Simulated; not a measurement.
The system is ZrB.

```
Zr B
1.0
     0.00000    2.32500    2.32500
     2.32500    0.00000    2.32500
     2.32500    2.32500    0.00000
Zr B
1 1
Direct
  0.00000 0.00000 0.00000
  0.50000 0.50000 0.50000
```

Base run:

- Program: an electronic-structure code
- Functional: PBEsol
- Potentials or basis: built-in PAW
- Cutoff: 420 eV
- Density cutoff: 1680 eV
- k mesh: 10 × 10 × 10
- Occupations: fermi-dirac, width 0.05 eV
- Spin: no spin polarisation

Its results: band gap on the k mesh none (metal or under the smearing width); pressure 29.2 GPa.

Question: The run is repeated on the same cell with these changes: hubbard terms from none to Zr d U = 5 eV; hubbard projectors from none to ortho-atomic (the default). What comes out?

Answer: Band gap on the k mesh none (metal or under the smearing width); pressure 38.3 GPa.

Caveats: the pressure on the cell as given is tens of GPa; the PAW data sets come from PBE, with cores solved anew for the run's functional, which leaves a small shift of forces and pressure; U without spin polarisation on a metal has little footing (some runs); the U is typed as a test and isn't derived for this compound (some runs).

Not every run made on this cell is shown here.

Wall-clock times with 2 atoms in the input: PBEsol band structure, 1.7 s; PBEsol+U band structure, 2.1 s. They ran on 2 threads of AMD EPYC 7R43 (Zen 3). The times give a sense of scale, and aren't a controlled comparison. The hosts were shared, and the program was a development build.
